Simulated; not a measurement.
# KH3F2: one candidate of a structure search, part 2 of 2

The task: take a trial cell of KH3F2 to zero force and stress.

DFT PBE, scalar-relativistic, plane waves, PAW.

**5. Relaxation on the finer mesh**

The end of the coarse run is made exact in the group found at a tolerance of 0.06 Å and reduced to its primitive cell.

The input, input.yaml:

```yaml
crystal:
  lattice:
    - [4.7650945804, 0.0, 0.0]
    - [-2.3825472902, 4.1266929581, 0.0]
    - [0.0, 0.0, 3.0761381087]
  atoms:
    - { symbol: K, position: [0.0, 0.0, 0.0] }
    - { symbol: H, position: [0.5, 0.0, 0.5], spin: 0.43 }
    - { symbol: H, position: [0.5, 0.5, 0.5], spin: 0.43 }
    - { symbol: H, position: [0.0, 0.5, 0.5], spin: 0.43 }
    - { symbol: F, position: [0.3333333333, 0.6666666667, 0.0] }
    - { symbol: F, position: [0.6666666667, 0.3333333333, 0.0] }
basis:
  ecutwfc: 420
kpoints:
  mp_grid: { grid: [12, 12, 12] }
hamiltonian:
  xc: pbe
scf:
  occupations: { method: gaussian, width: 0.1 }
output:
  forces: true
  stress: true
  eigenvalues: true
  populations: true
  write_density: true
  write_potential: true
  elf: true
  volumetric_format: npy
magnetization:
  spin_polarized: true
relax:
  adjacent_minimum: "off"
  f_tol: 0.01
  max_steps: 80
  cell: { stress_tol: 0.05 }
```

Run with:

```bash
$ dft run input.yaml --threads 1 --pin off --max-ram 2048MiB --backend cpu --events-out ev --progress --plain --runs-dir out
```

The log of the run:

```text
Warning: RAYON_NUM_THREADS=1 ignored (pool sized by the plan → 1); use --threads N
Engine: dft, aarch64-unknown-linux-gnu
Pseudopotentials: kind: paw
Pseudopotential: K, paw, valence charge 9, recommended cutoff 420 eV (normal), K.paw
Pseudopotential: H, paw, valence charge 1, recommended cutoff 420 eV (normal), H.paw
Pseudopotential: F, paw, valence charge 7, recommended cutoff 420 eV (normal), F.paw
Functional definition: PBE
  parameter kappa = 0.804
  parameter beta = 0.06672455060314922
  exchange = pbe_x(kappa = kappa, mu = beta*pi^2/3)
  correlation = pbe_c(beta = beta)
Crystal: 6 atoms, lattice volume = 60.489 Å³
Basis set: ecut = 420 eV, 1169 PW (Γ), exchange–correlation on 64×64×48 points (8 copies of the dense FFT grid, shifted against one another)
Bands: 20, of which v1, the nominal top of the filled ones, is band 13 counted from 1 (12 counted from 0)
Symmetry: 24 space group operations
Space group: P6/mmm (ITA 191), of the structure as read, at distance tolerance 3.9e-5 Å
Magnetic group: BNS 191.233 (UNI 1463), of the structure as read, at distance tolerance 3.9e-5 Å
k-points: 133 of 1728
Non-local potential: K, projectors of the file, l = 0: 3, l = 1: 2, l = 2: 2
Non-local potential: H, projectors of the file, l = 0: 2, l = 1: 1
Non-local potential: F, projectors of the file, l = 0: 2, l = 1: 2, l = 2: 1
PAW form: soft (Blöchl's): semilocal exchange-correlation on the pseudo side does not see the compensation charge
PAW one-centre angular grid: K, 110 points (default); XC on 64 Gauss nodes
PAW one-centre angular grid: H, 110 points (default); XC on 64 Gauss nodes
PAW one-centre angular grid: F, 110 points (default); XC on 64 Gauss nodes
Initial density: superposition of atomic densities (chi_scale 0.1, normalization cell, long waves kept (reshape's long-wave potential 0.01 eV rms))
Starting moments: Σ|m| = 1.29 μB on 3 of 6 sites
Initial wavefunctions: pseudopotential atomic-orbital guess
Functional: x = pbe(κ = 0.804, μ = 0.2195149727645171), c = pbe(β = 0.06672455060314922)
SCF iter   1: F=—  HF=-3201.759836 eV  |F-HF|=—  |Δ(HF+E_count)|=         —  Δρ=9.52e-2 (↑9.26e-2 ↓9.52e-2)  dr2=2.41e1  dr2_m=2.60e-2  M=0.819 μB ∫|m|=0.821 μB  β_m=0.30  ethr=3.10e-3  ⟨swp⟩=8.1  Hψ=32690  notcnv=0  defer=3
preconditioner: auto → none  [metal: Δε(μ)=0.009 eV  Ē_g=13.088 eV  σ=0.100 eV  W_gap=0.05  n_scr=8 (ndim 8)  ℏωp=23.4 eV  f_vac=0.000  D(μ)=2.45/eV (n_scr^D=26)  sad-step TF]
SCF iter   2: F=—  HF=-3197.806824 eV  |F-HF|=—  |Δ(HF+E_count)|=    3.95e0  Δρ=2.86e-2 (↑2.80e-2 ↓2.86e-2)  dr2=3.78e0  dr2_m=2.11e-2  M=1.173 μB ∫|m|=1.174 μB  β_m=0.30  ethr=3.10e-3  ⟨swp⟩=2.6  Hψ=12248  notcnv=0  defer=483
SCF iter   3: F=—  HF=-3196.447964 eV  |F-HF|=—  |Δ(HF+E_count)|=    1.36e0  Δρ=1.41e-2 (↑1.36e-2 ↓1.41e-2)  dr2=8.45e-1  dr2_m=1.84e-2  M=1.232 μB ∫|m|=1.233 μB  β_m=1.00  ethr=3.10e-3  ⟨swp⟩=2.9  Hψ=12625  notcnv=0  defer=509
SCF iter   4: F=—  HF=-3196.078655 eV  |F-HF|=—  |Δ(HF+E_count)|=   3.69e-1  Δρ=8.26e-3 (↑8.26e-3 ↓6.52e-3)  dr2=6.20e-2  dr2_m=7.21e-3  M=1.354 μB ∫|m|=1.360 μB  β_m=1.00  ethr=3.10e-3  ⟨swp⟩=4.1  Hψ=11123  notcnv=0  defer=503
SCF iter   5: F=—  HF=-3196.088654 eV  |F-HF|=—  |Δ(HF+E_count)|=   1.00e-2  Δρ=3.49e-3 (↑3.49e-3 ↓2.46e-3)  dr2=1.48e-2  dr2_m=3.13e-3  M=1.447 μB ∫|m|=1.455 μB  β_m=1.00  ethr=2.38e-4  ⟨swp⟩=3.4  Hψ=11250  notcnv=0  defer=513
SCF iter   6: F=—  HF=-3196.091374 eV  |F-HF|=—  |Δ(HF+E_count)|=   2.72e-3  Δρ=2.21e-3 (↑2.21e-3 ↓1.38e-3)  dr2=2.32e-3  dr2_m=1.39e-3  M=1.514 μB ∫|m|=1.523 μB  β_m=1.00  ethr=5.70e-5  ⟨swp⟩=2.1  Hψ=8739  notcnv=0  defer=505
SCF iter   7: F=—  HF=-3196.097437 eV  |F-HF|=—  |Δ(HF+E_count)|=   6.06e-3  Δρ=1.71e-3 (↑1.45e-3 ↓1.71e-3)  dr2=3.97e-3  dr2_m=4.83e-4  M=1.556 μB ∫|m|=1.567 μB  β_m=0.30  ethr=8.94e-6  ⟨swp⟩=2.0  Hψ=9043  notcnv=0  defer=501
Mixer restart at iter 7: flushing history
spin-set hold released at iteration 7 (site moments contracting): the magnetisation degrees of freedom join the quasi-Newton model from the next iteration; the mixer history was flushed
SCF iter   8: F=—  HF=-3196.098631 eV  |F-HF|=—  |Δ(HF+E_count)|=   1.19e-3  Δρ=1.14e-3 (↑1.14e-3 ↓9.69e-4)  dr2=4.50e-4  dr2_m=4.60e-4  M=1.569 μB ∫|m|=1.580 μB  β_m=0.32  ethr=8.94e-6  ⟨swp⟩=2.1  Hψ=7769  notcnv=0  defer=502
SCF iter   9: F=—  HF=-3196.099912 eV  |F-HF|=—  |Δ(HF+E_count)|=   1.28e-3  Δρ=8.91e-4 (↑8.91e-4 ↓8.43e-4)  dr2=6.34e-5  dr2_m=4.00e-4  M=1.578 μB ∫|m|=1.590 μB  β_m=0.47  ethr=1.73e-6  ⟨swp⟩=2.1  Hψ=7463  notcnv=0  defer=502
SCF iter  10: F=—  HF=-3196.101721 eV  |F-HF|=—  |Δ(HF+E_count)|=   1.81e-3  Δρ=5.77e-4 (↑5.77e-4 ↓5.29e-4)  dr2=4.14e-5  dr2_m=1.60e-4  M=1.599 μB ∫|m|=1.611 μB  β_m=0.64  ethr=2.44e-7  ⟨swp⟩=2.0  Hψ=8039  notcnv=0  defer=501
SCF iter  11: F=—  HF=-3196.102568 eV  |F-HF|=—  |Δ(HF+E_count)|=   8.46e-4  Δρ=2.11e-4 (↑2.11e-4 ↓2.01e-4)  dr2=5.45e-6  dr2_m=2.19e-5  M=1.622 μB ∫|m|=1.635 μB  β_m=0.75  ethr=1.59e-7  ⟨swp⟩=2.1  Hψ=8421  notcnv=0  defer=502
SCF iter  12: F=—  HF=-3196.102557 eV  |F-HF|=—  |Δ(HF+E_count)|=   1.09e-5  Δρ=8.21e-5 (↑7.50e-5 ↓8.21e-5)  dr2=5.68e-7  dr2_m=3.23e-6  M=1.630 μB ∫|m|=1.644 μB  β_m=0.87  ethr=2.10e-8  ⟨swp⟩=2.2  Hψ=8479  notcnv=0  defer=501
SCF iter  13: F=—  HF=-3196.102574 eV  |F-HF|=—  |Δ(HF+E_count)|=   1.78e-5  Δρ=1.17e-5 (↑5.08e-6 ↓1.17e-5)  dr2=4.61e-8  dr2_m=2.95e-8  M=1.636 μB ∫|m|=1.650 μB  β_m=0.94  ethr=3.85e-10  ⟨swp⟩=11.9  Hψ=42411  notcnv=0
iter 14 did not close the SCF: its close was put off until two iterations running show no level that it waits for move by more than its bar (scf_convergence_deferred on its scf_iter line)
SCF iter  14: F=-3196.102575 eV  HF=-3196.102575 eV  |F-HF|=1.57e-10  |Δ(HF+E_count)|=   2.69e-8  Δρ=8.24e-7 (↑8.24e-7 ↓7.12e-7)  dr2=1.06e-10  dr2_m=2.83e-10  M=1.636 μB ∫|m|=1.650 μB  β_m=0.96  ethr=1.77e-10  ⟨swp⟩=6.4  Hψ=23979  notcnv=0
SCF iter  15: F=-3196.102575 eV  HF=-3196.102575 eV  |F-HF|=4.55e-13  |Δ(HF+E_count)|=  2.85e-10  Δρ=1.23e-7 (↑6.33e-8 ↓1.23e-7)  dr2=5.37e-12  dr2_m=2.30e-12  M=1.636 μB ∫|m|=1.650 μB  ethr=1.00e-12  ⟨swp⟩=3.2  Hψ=21179  notcnv=0
SCF 1 converged in 15 iterations: F = -3196.102575 eV  dr2 = 5.37e-12
relax step   1: F+E_penalty+E_count = -3196.10257450 eV  Δ(F+E_penalty+E_count) = +0.000e0 eV  max|allowed force component| = 3.238e-17 eV/Å  Δτ_max = 0.0000 Å  P = -0.097 GPa  Ω = 60.489 Å³  (15 SCF iters, accepted)
[... 16 lines left out ...]
relax step   2: F+E_penalty+E_count = -3196.10377491 eV  Δ(F+E_penalty+E_count) = -1.200e-3 eV  max|allowed force component| = 4.626e-18 eV/Å  Δτ_max = 0.0000 Å  P = +0.040 GPa  Ω = 60.331 Å³  energy of the carried Pulay correction = +4.882e-4 eV  (7 SCF iters, dr2 threshold 2.84e-7 eV, accepted)
[... 11 lines left out ...]
relax step   3: F+E_penalty+E_count = -3196.10360067 eV  Δ(F+E_penalty+E_count) = +1.742e-4 eV  max|allowed force component| = 2.525e-17 eV/Å  Δτ_max = 0.0000 Å  P = -0.008 GPa  Ω = 60.392 Å³  energy of the carried Pulay correction = +2.993e-4 eV  (6 SCF iters, dr2 threshold 1.03e-8 eV, accepted)
[... 10 lines left out ...]
relax step   4: F+E_penalty+E_count = -3196.10337022 eV  Δ(F+E_penalty+E_count) = +2.305e-4 eV  max|allowed force component| = 3.219e-17 eV/Å  Δτ_max = 0.0000 Å  P = -0.015 GPa  Ω = 60.392 Å³  stress off target by 3.28e-2 GPa  SCF on the basis re-selected at this cell (its energy is not comparable with the rows above)  (6 SCF iters)
basis re-selected at this cell: Δ(F+E_penalty+E_count) = +2.305e-4 eV, ΔP = -0.007 GPa vs the last step (what re-selecting the basis moved, of the pressure what is left beyond the Pulay correction that the steps carried, after the strain that the cell walked since its last selection, with what the two solves' SCF thresholds leave and, on support functions, any second-order correction that the steps lacked; it is no measure of the basis error at this ecutwfc). This SCF's stress stands 3.28e-2 GPa from its target on what of the cell is left free (relax.cell.stress_tol is 5.00e-2 GPa) and its largest allowed force component is 3.22e-17 eV/Å (relax.f_tol is 1.00e-2 eV/Å): within both
SCF converged after 6 iterations
Magnetization: 1.6249 μB (13.8124 up, 12.1876 down)
Absolute magnetization: 1.6391 μB (∫|ρ↑−ρ↓|, with the PAW one-centre terms)
Spin contamination: 0.0245 ħ² per cell (⟨S²⟩ above its minimum at these occupations)
Per-site moments (μB) at R_I (Å): [(0.022898607065769728, 1.1310045459774838), (0.36691749135483925, 0.8523497414726793), (0.3669174913548392, 0.8523497414726794), (0.366917491354839, 0.8523497414726793), (0.1045540092449035, 0.8523497414726793), (0.10455400924490356, 0.8523497414726793)]
Free energy (F): -3196.103370 eV
Harris-Foulkes:  -3196.103370 eV  (|F-HF|=6.78e-11)
Internal energy: -3196.090637 eV  (E = F + TS)
E sigma→0 (E₀):  -3196.097004 eV
Entropy (-TS):   -0.012733 eV (-2.122 meV/atom)
Fermi energy:    3.360899 eV
--- Per-component energies (eV) ---
  E_band       = -187.704108
  E_kinetic    = 697.756795
  E_local      = -1732.791454  (includes V_loc(G=0)·N_el)
  E_nonlocal   = 162.635415
  E_hartree    = 622.198549
  E_xc         = -317.958248
  E_vxc        = -399.505483  (∫ρ·V_xc dr)
  E_paw        = -1182.232044  (= ΣΔE_a)
  E_vpaw       = -160.197969  (= ΣTr[D̂ρ^β])
  E_aug_tail   = 0.001536  (compensation charges beyond the density's cutoff)
  E_ewald      = -1445.701186
  E_smearing   = -0.012733  (= −TS)
  E_closure    = -0.000000  (closes the sum)
  Σ components = -3196.103370   (vs F -3196.103370, Δ=0.00e0)
--- Forces (eV/Å), atoms counted from 1 ---
  atom   1  K      0.00000000     0.00000000     0.00000000
  atom   2  H     -0.00000000    -0.00000000     0.00000000
  atom   3  H      0.00000000     0.00000000     0.00000000
  atom   4  H     -0.00000000     0.00000000     0.00000000
  atom   5  F      0.00000000    -0.00000000     0.00000000
  atom   6  F     -0.00000000     0.00000000     0.00000000
  max |Σ_I F_I| component: 1.16e-18 eV/Å
--- Stress (GPa, compression-positive) ---
       -0.032812       0.000000       0.000000
       -0.000000      -0.032812       0.000000
        0.000000       0.000000       0.021382
  P = ⅓ Tr σ = -0.0147 GPa (-0.147 kbar)
--- Band table (eV; the first three rows and the last of 266) ---
  k-point 0 ↑: bands = ["-26.0925", "-19.1835", "-18.7192", "-9.5131", "-9.5131", "-9.1417", "-2.1037", "-2.1037", "-0.5357", "-0.2776", "0.1570", "0.2563", "0.2563", "4.5720", "4.5720", "9.2930", "12.2111", "12.2111", "13.6414", "13.6414"]
  k-point 1 ↑: bands = ["-26.0804", "-19.1715", "-18.7124", "-9.5001", "-9.5001", "-9.2401", "-2.0446", "-2.0446", "-1.2912", "0.0823", "0.2662", "0.2662", "0.5414", "4.4702", "4.4702", "9.5519", "11.6120", "11.6120", "13.6096", "13.6096"]
  k-point 2 ↑: bands = ["-26.0472", "-19.1384", "-18.6934", "-9.5006", "-9.4641", "-9.4641", "-2.0687", "-1.8737", "-1.8737", "-0.1143", "0.2938", "0.2938", "1.5008", "4.1815", "4.1815", "10.2834", "10.6602", "10.6602", "13.4361", "13.5260"]
  k-point 132 ↓: bands = ["-25.8737", "-18.6473", "-18.6473", "-10.3799", "-9.2721", "-9.2721", "-1.8225", "-1.8225", "-0.9843", "-0.0702", "-0.0702", "0.6339", "5.1055", "5.1369", "5.1369", "11.8120", "11.8120", "12.4703", "12.4703", "13.3064"]
--- Relaxed structure (3 steps of the walk, 3 accepted, 1 SCFs on fresh bases) ---
  F+E_penalty+E_count = -3196.10337022 eV   max|allowed force component| = 3.219e-17 eV/Å   (the final SCF, on the basis selected at the relaxed cell)
  cell:  # Å, volume = 60.3920 Å³
    - [4.748987484180297, 0.0, 0.0]
    - [-2.3744937420901486, 4.112743803554488, 0.0]
    - [0.0, 0.0, 3.092053543687719]
  atoms:
    - { symbol: K, position: [1.155045894767289e-35, 3.52051035535535e-35, 0.0] }
    - { symbol: H, position: [0.5, -2.823700480647502e-35, 0.49999999999999994] }
    - { symbol: H, position: [0.5, 0.5, 0.49999999999999994] }
    - { symbol: H, position: [0.0, 0.5, 0.49999999999999994] }
    - { symbol: F, position: [0.33333333333333326, 0.6666666666666666, 0.0] }
    - { symbol: F, position: [0.6666666666666667, 0.33333333333333326, 0.0] }
--- Löwdin populations: 6 sites ---
  site symbol       q [e]    m [muB]
     0      K      8.2196     0.0167
     1      H      0.8954     0.4755
     2      H      0.8954     0.4755
     3      H      0.8954     0.4755
     4      F      7.4968     0.0798
     5      F      7.4968     0.0798
  spilling = 0.003864 (of n_electrons = 26.000000)
```

It took 1.7 min on 1 thread of Arm Neoverse V1, shared host; peak memory 0.51 GiB.

The steps of the relaxation:

| step | energy from step 1 (eV/cell) | largest force component (eV/Å) | pressure (GPa) | volume (Å³) |
| --- | --- | --- | --- | --- |
| 1 | 0.0000 | 0.0000 | -0.10 | 60.49 |
| 2 | -0.0012 | 0.0000 | 0.04 | 60.33 |
| 3 | -0.0010 | 0.0000 | -0.01 | 60.39 |
| 4 | -0.0008 | 0.0000 | -0.01 | 60.39 |

Step 1 is the start. Step 4 repeats the geometry before it on a plane-wave basis chosen anew for that cell, so its energy need not be comparable with the rows above.

|  | before | after | change |
| --- | --- | --- | --- |
| a (Å) | 4.765 | 4.749 | -0.3 % |
| b (Å) | 4.765 | 4.749 | -0.3 % |
| c (Å) | 3.076 | 3.092 | +0.5 % |
| volume (Å³/atom) | 10.08 | 10.07 | -0.2 % |
| shortest distance (Å) | 2.063 | 2.066 | +0.1 % |
| space group (0.01 Å) | P6/mmm | P6/mmm | same |

Forces and stress were held to the start's 24 operations: a distortion of lower symmetry was not tested.

Per atom:

```tsv
atom	moment in the atom's sphere (μB)	Löwdin electrons
K1	0.02	8.22
H2	0.37	0.90
H3	0.37	0.90
H4	0.37	0.90
F5	0.10	7.50
F6	0.10	7.50
```

Density in a lattice plane of the grid's cell (edges 4.75 and 4.75 Å, at 0.000 of the third edge), which holds K and F.

Ten even steps from ' ' (0.05 e/Å³) to '@' (13.02 e/Å³):
```
--::::..                                ..::----
::....                                  ..::::::
..                                      ........
                ..::::..                        
              ::==++==::                        
            ::**@@%%++::                        
          ..++%%@@##--..                        
          ::++##**--..                          
          ..::--::..                            
                                                
                              ..::--::..        
                            ..--**##++::        
                          ..--##@@%%++..        
                          ::++%%@@**::          
                          ::==++==::            
                          ..::::..              
..........                                      
::::::::..                                  ....
------::..                                ..::::
----::..                                  ..::--
```
Columns run along the first of these edges and rows up along the second, over one cell in 24 and 20 even steps from the bottom left corner. Atoms in the plane (fractional): K at (0.00, 0.00), F at (0.33, 0.67), F at (0.67, 0.33).

ELF in the same plane.

Values, 12 rows by 12 columns:
```
0.81 0.87 0.53 0.02 0.12 0.27 0.27 0.12 0.02 0.53 0.87 0.81
0.86 0.53 0.02 0.31 0.73 0.79 0.73 0.31 0.03 0.53 0.85 0.87
0.23 0.02 0.31 0.80 0.77 0.77 0.80 0.32 0.02 0.22 0.53 0.53
0.02 0.12 0.73 0.77 0.44 0.78 0.73 0.12 0.02 0.02 0.03 0.02
0.03 0.27 0.79 0.77 0.78 0.79 0.27 0.02 0.12 0.32 0.31 0.12
0.03 0.27 0.73 0.80 0.73 0.27 0.03 0.27 0.73 0.80 0.73 0.27
0.03 0.12 0.31 0.32 0.12 0.02 0.27 0.79 0.78 0.77 0.79 0.27
0.02 0.02 0.03 0.02 0.02 0.12 0.73 0.78 0.44 0.77 0.73 0.12
0.23 0.53 0.53 0.22 0.02 0.32 0.80 0.77 0.77 0.80 0.31 0.02
0.86 0.87 0.85 0.53 0.03 0.31 0.73 0.79 0.73 0.31 0.02 0.53
0.81 0.81 0.87 0.53 0.02 0.12 0.27 0.27 0.12 0.02 0.53 0.87
0.51 0.81 0.86 0.23 0.02 0.03 0.03 0.03 0.02 0.23 0.86 0.81
```
Columns run along the first of these edges and rows up along the second, over one cell in 12 and 12 even steps from the bottom left corner. Atoms in the plane (fractional): K at (0.00, 0.00), F at (0.33, 0.67), F at (0.67, 0.33).

Both are smooth fields of the valence electrons: close to the nuclei they are not physical.

Spin density (up less down) in a lattice plane of the grid's cell (edges 4.75 and 4.75 Å, at 0.000 of the third edge), which holds K and F.

Values in e/Å³, 12 rows by 12 columns:
```
0.01 0.00 0.00 0.00 0.00 0.00 0.00 0.00 0.00 0.00 0.00 0.01
0.00 0.00 0.00 0.00 0.00 0.00 0.00 0.00 0.00 0.00 0.00 0.00
0.00 0.00 0.00 0.00 0.04 0.05 0.00 0.00 0.00 0.00 0.00 0.00
0.00 0.00 0.00 0.04 0.32 0.04 0.00 0.00 0.00 0.00 0.00 0.00
0.00 0.00 0.00 0.05 0.04 0.00 0.00 0.00 0.00 0.00 0.00 0.00
0.00 0.00 0.00 0.00 0.00 0.00 0.00 0.00 0.00 0.00 0.00 0.00
0.00 0.00 0.00 0.00 0.00 0.00 0.00 0.00 0.04 0.05 0.00 0.00
0.00 0.00 0.00 0.00 0.00 0.00 0.00 0.04 0.32 0.04 0.00 0.00
0.00 0.00 0.00 0.00 0.00 0.00 0.00 0.05 0.04 0.00 0.00 0.00
0.00 0.00 0.00 0.00 0.00 0.00 0.00 0.00 0.00 0.00 0.00 0.00
0.01 0.01 0.00 0.00 0.00 0.00 0.00 0.00 0.00 0.00 0.00 0.00
0.00 0.01 0.00 0.00 0.00 0.00 0.00 0.00 0.00 0.00 0.00 0.01
```
Columns run along the first of these edges and rows up along the second, over one cell in 12 and 12 even steps from the bottom left corner. Atoms in the plane (fractional): K at (0.00, 0.00), F at (0.33, 0.67), F at (0.67, 0.33).

The highest ELF values outside the cores: 1.00 at H; 0.82 in the shell around F, 0.6 Å from F.

**6. Results**

What follows sums up all 2 parts. Changes of volume or cell count from the first structure of part 1.

```
                                                              quantity                                                                       value
                                symmetry at the end (tolerance 0.05 Å)                                                space group P6/mmm (No. 191)
                                                     conventional cell  a = 4.749 Å, b = 4.749 Å, c = 3.092 Å, α = 90.00°, β = 90.00°, γ = 120.00°
                                                                volume                                                               10.07 Å³/atom
energy over the elements (uncorrected; H, N, O, F and Cl as molecules)                                                               +0.08 eV/atom
                                                       gap on the mesh                                                                none (metal)
                                                          total moment                                                                1.62 μB/cell
```

The space group P6/mmm (No. 191) is kept, and the volume per atom shrinks by 24.8 % from the first guess. The formation energy is positive, so the separate elements lie lower. No finished test with a distortion of lower symmetry is shown, so the end may be a saddle point. Other magnetic orders were not searched.
